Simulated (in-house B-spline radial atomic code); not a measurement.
# Ag³⁸⁺: ionisation energy by several methods

How far do functionals differ on the ionisation energy of Ag³⁸⁺? Each run solves Ag³⁸⁺ and then the next ion ([He] 2s2 2p4).

The numbers are computed with in-house B-spline radial atomic code version 1 (scalar-relativistic (X2C), several functionals, spin-polarised; spherical all-electron atom at the radial basis limit), except any that are marked as measured or tabulated.

## (1) What is computed

- element: silver (Z = 47)
- charge: +38
- electrons: 9
- configuration: [He] 2s2 2p5
- nucleus: Fermi, rms radius 4.545 fm

The outer shells:

[He] 2s2 2p5
```
[He] core
2s [↑↓]
2p [↑↓][↑↓][↑ ]
```

Where spins are not typed, each open shell is filled with up spins first.

## (2) PW91

Settings of the run:

```ini
Z = 47
electrons = 9.0
configuration = [He] 2s2 2p5
hamiltonian = x2c
method = pw91,pw91
spin_polarised = True
nucleus = fermi
rms_radius = 4.5454
mass_number = 107
atomic_mass = 106.905091509
speed_of_light = 137.035999084
```

Main fields of the result record, rounded:

```text
status: converged
scf [iteration, energy, orbital gradient]:
  - [1, -3907.65946858, 4.0]
  - [2, -3920.52214976, 0.299]
  - [3, -3920.57968477, 0.138]
  - [4, -3920.59199025, 0.0634]
  - [5, -3920.59530653, 0.00497]
  - [6, -3920.59532642, 8.14e-06]
  - [7, -3920.59532642, 3.46e-08]
energy [hartree]: {"total": -3920.59532642, "kinetic": 4143.65186986, "nuclear": -8388.18281682, "coulomb": 397.756429232, "xc": -73.8208086915}
orbitals [hartree, bohr; first row names the columns]:
  - ["name", "occ", "eps", "<r>", "<r^2>", "<1/r>", "r_max"]
  - ["1s up", 1.0, -1023.97, 0.03052, 0.0012692, 51.488, 0.019494]
  - ["1s down", 1.0, -1023.6445, 0.030511, 0.0012684, 51.5, 0.019491]
  - ["2s up", 1.0, -222.90693, 0.13072, 0.020125, 11.971, 0.11215]
  - ["2s down", 1.0, -222.40353, 0.13085, 0.020165, 11.955, 0.11221]
  - ["2p up", 3.0, -210.50946, 0.11347, 0.015626, 11.194, 0.089034]
  - ["2p down", 2.0, -209.90086, 0.11361, 0.015669, 11.183, 0.089118]
sum_r [bohr^k]: {"-1": 182.8628, "1": 0.8902261, "2": 0.1210446}
radius_at_0.001 [bohr]: 0.4838
radius_enclosing [bohr]: {"0.5": 0.09332, "0.9": 0.1783, "0.99": 0.2636}
slater [hartree]:
  F0(2s up,2s up): 6.9181
  F0(2s up,2s down): 6.9147
  F0(2s up,2p up): 7.3401
  G1(2s up,2p up): 4.1128
  F0(2s up,2p down): 7.3364
  F0(2s down,2s down): 6.9114
  F0(2s down,2p up): 7.3361
  F0(2s down,2p down): 7.3324
  G1(2s down,2p down): 4.1104
  F0(2p up,2p up): 8.0228
  F2(2p up,2p up): 3.8175
  F0(2p up,2p down): 8.0179
  F2(2p up,2p down): 3.8146
  F0(2p down,2p down): 8.0129
  F2(2p down,2p down): 3.8116
ionisation_energy [hartree]: 213.441132
```

Wall time 0.27 s (1 thread, shared host).

The run also solves the next ion with the same method; the record keeps the difference, ionisation_energy. radius_at_0.001 is where the density falls to 0.001 electrons per bohr³.

Radial density 4πr²n(r) and radial functions P(r) = rR(r):

| r (bohr) | 4πr²n | 2s down | 2p down |
| --- | --- | --- | --- |
| 0.00162 | 3.800 | 0.4539 | 0.0115 |
| 0.00218 | 6.035 | 0.5713 | 0.0191 |
| 0.00293 | 9.414 | 0.7120 | 0.0317 |
| 0.00395 | 14.43 | 0.8782 | 0.0531 |
| 0.00532 | 21.41 | 1.0635 | 0.0886 |
| 0.00715 | 30.41 | 1.2544 | 0.1467 |
| 0.00963 | 40.95 | 1.4280 | 0.2414 |
| 0.0130 | 51.21 | 1.5389 | 0.3928 |
| 0.0174 | 57.82 | 1.5196 | 0.6168 |
| 0.0235 | 58.00 | 1.2812 | 0.9516 |
| 0.0316 | 51.53 | 0.7447 | 1.3968 |
| 0.0425 | 44.31 | -0.1241 | 1.9335 |
| 0.0572 | 45.07 | -1.2319 | 2.4734 |
| 0.0770 | 54.22 | -2.2930 | 2.8439 |
| 0.104 | 57.26 | -2.8861 | 2.8316 |
| 0.140 | 41.49 | -2.6840 | 2.3268 |
| 0.188 | 17.72 | -1.8260 | 1.4887 |
| 0.253 | 3.701 | -0.8455 | 0.6765 |
| 0.340 | 0.3066 | -0.2414 | 0.1963 |
| 0.458 | 0.006993 | -0.0354 | 0.0302 |

On the record's full grid the radial density has clear maxima near r = 0.020, 0.089 bohr.

## (3) LDA (VWN5)

Changes to the settings of step 2:

```diff
@@ -4,3 +4,3 @@
 hamiltonian = x2c
-method = pw91,pw91
+method = lda,vwn
 spin_polarised = True
```

Results of the run:

```text
status: converged
scf [iteration, energy, orbital gradient]:
  - [1, -3902.4143615, 4.0]
  - [2, -3915.08054787, 0.314]
  - [3, -3915.13850997, 0.144]
  - [4, -3915.1508908, 0.0665]
  - [5, -3915.15422348, 0.00524]
  - [6, -3915.1542436, 6.38e-06]
  - [7, -3915.1542436, 1.85e-08]
energy [hartree]: {"total": -3915.1542436, "kinetic": 4136.55281444, "nuclear": -8380.89747659, "coulomb": 397.517326727, "xc": -68.3269081744}
orbitals [hartree, bohr; first row names the columns]:
  - ["name", "occ", "eps", "<r>"]
  - ["1s up", 1.0, -1022.562, 0.030553]
  - ["1s down", 1.0, -1022.1944, 0.030544]
  - ["2s up", 1.0, -222.63845, 0.13083]
  - ["2s down", 1.0, -222.13915, 0.13096]
  - ["2p up", 3.0, -210.35685, 0.1135]
  - ["2p down", 2.0, -209.75411, 0.11365]
sum_r [bohr^k]: {"-1": 182.6941, "1": 0.8906931, "2": 0.12116}
ionisation_energy [hartree]: 213.293639
```

Wall time 0.12 s (1 thread, shared host).

## (4) BLYP

Changes to the settings of step 3:

```diff
@@ -4,3 +4,3 @@
 hamiltonian = x2c
-method = lda,vwn
+method = b88,lyp
 spin_polarised = True
```

Results of the run:

```text
status: converged
scf [iteration, energy, orbital gradient]:
  - [1, -3907.81006947, 4.0]
  - [2, -3920.68106398, 0.301]
  - [3, -3920.73855638, 0.139]
  - [4, -3920.75085696, 0.0639]
  - [5, -3920.75417389, 0.00502]
  - [6, -3920.75419366, 8.19e-06]
  - [7, -3920.75419366, 6.56e-08]
energy [hartree]: {"total": -3920.75419366, "kinetic": 4143.84099674, "nuclear": -8388.38175894, "coulomb": 397.768200446, "xc": -73.9816319078}
orbitals [hartree, bohr; first row names the columns]:
  - ["name", "occ", "eps", "<r>"]
  - ["1s up", 1.0, -1023.9909, 0.030519]
  - ["1s down", 1.0, -1023.6667, 0.03051]
  - ["2s up", 1.0, -222.90081, 0.13072]
  - ["2s down", 1.0, -222.38916, 0.13084]
  - ["2p up", 3.0, -210.50327, 0.11346]
  - ["2p down", 2.0, -209.88673, 0.1136]
sum_r [bohr^k]: {"-1": 182.8673, "1": 0.890189, "2": 0.1210322}
ionisation_energy [hartree]: 213.425828
```

Run time: 0.13 s. Hardware: 1 thread, shared host.

## (5) exchange-only LDA

Changes to the settings of step 4:

```diff
@@ -4,3 +4,3 @@
 hamiltonian = x2c
-method = b88,lyp
+method = lda,
 spin_polarised = True
```

Results of the run:

```text
status: converged
scf [iteration, energy, orbital gradient]:
  - [1, -3901.27240234, 4.0]
  - [2, -3913.92008285, 0.314]
  - [3, -3913.97808724, 0.144]
  - [4, -3913.99047449, 0.0665]
  - [5, -3913.99380791, 0.00524]
  - [6, -3913.99382809, 6.5e-06]
  - [7, -3913.99382809, 2.06e-08]
energy [hartree]: {"total": -3913.99382809, "kinetic": 4136.2723544, "nuclear": -8380.59614575, "coulomb": 397.492944667, "xc": -67.1629814118}
orbitals [hartree, bohr; first row names the columns]:
  - ["name", "occ", "eps", "<r>"]
  - ["1s up", 1.0, -1022.4073, 0.030553]
  - ["1s down", 1.0, -1022.0319, 0.030545]
  - ["2s up", 1.0, -222.51934, 0.13084]
  - ["2s down", 1.0, -222.00109, 0.13097]
  - ["2p up", 3.0, -210.23496, 0.11351]
  - ["2p down", 2.0, -209.61202, 0.11366]
sum_r [bohr^k]: {"-1": 182.6875, "1": 0.89076, "2": 0.1211808}
ionisation_energy [hartree]: 213.144321
```

Run time: 0.12 s. Hardware: 1 thread, shared host.

## (6) Results

| method | rung | total energy (hartree) | ΔSCF (eV) | −ε highest (eV) | ΔSCF less tabulated (eV) |
| --- | --- | --- | --- | --- | --- |
| LDA (VWN5) | LDA | -3915.1542 | 5804.02 | 5707.70 (2p down) | +51.02 |
| exchange-only LDA | LDA | -3913.9938 | 5799.95 | 5703.83 (2p down) | +46.95 |
| PW91 | GGA | -3920.5953 | 5808.03 | 5711.69 (2p down) | +55.03 |
| BLYP | GGA | -3920.7542 | 5807.61 | 5711.31 (2p down) | +54.61 |

What this shows: The tabulated ionisation energy is 5753 ± 9 eV (semi-empirical; NIST Atomic Spectra Database). exchange-only LDA comes nearest (+46.95 eV) and PW91 is farthest (+55.03 eV, 0.96 %). All methods miss on the same side by much the same amount, which points to something that they share. Relativistic terms that these runs lack can be as large as the gaps between close methods, so the nearest may be so by luck. Spin-orbit coupling is left out. Open shells are averaged (over orientations, and over spins where the run is restricted), while tables refer to the lowest levels.

Members of this set that are not shown: 3 used exact exchange with fractional occupations of an open shell, which is unsound here.

Cost against accuracy (CPU time on one thread of a shared host; * marks runs that also wrote radial tables):

| method | CPU time | miss (eV) |
| --- | --- | --- |
| LDA (VWN5)* | 0.12 s | +51.02 |
| exchange-only LDA* | 0.12 s | +46.95 |
| BLYP* | 0.13 s | +54.61 |
| PW91* | 0.27 s | +55.03 |
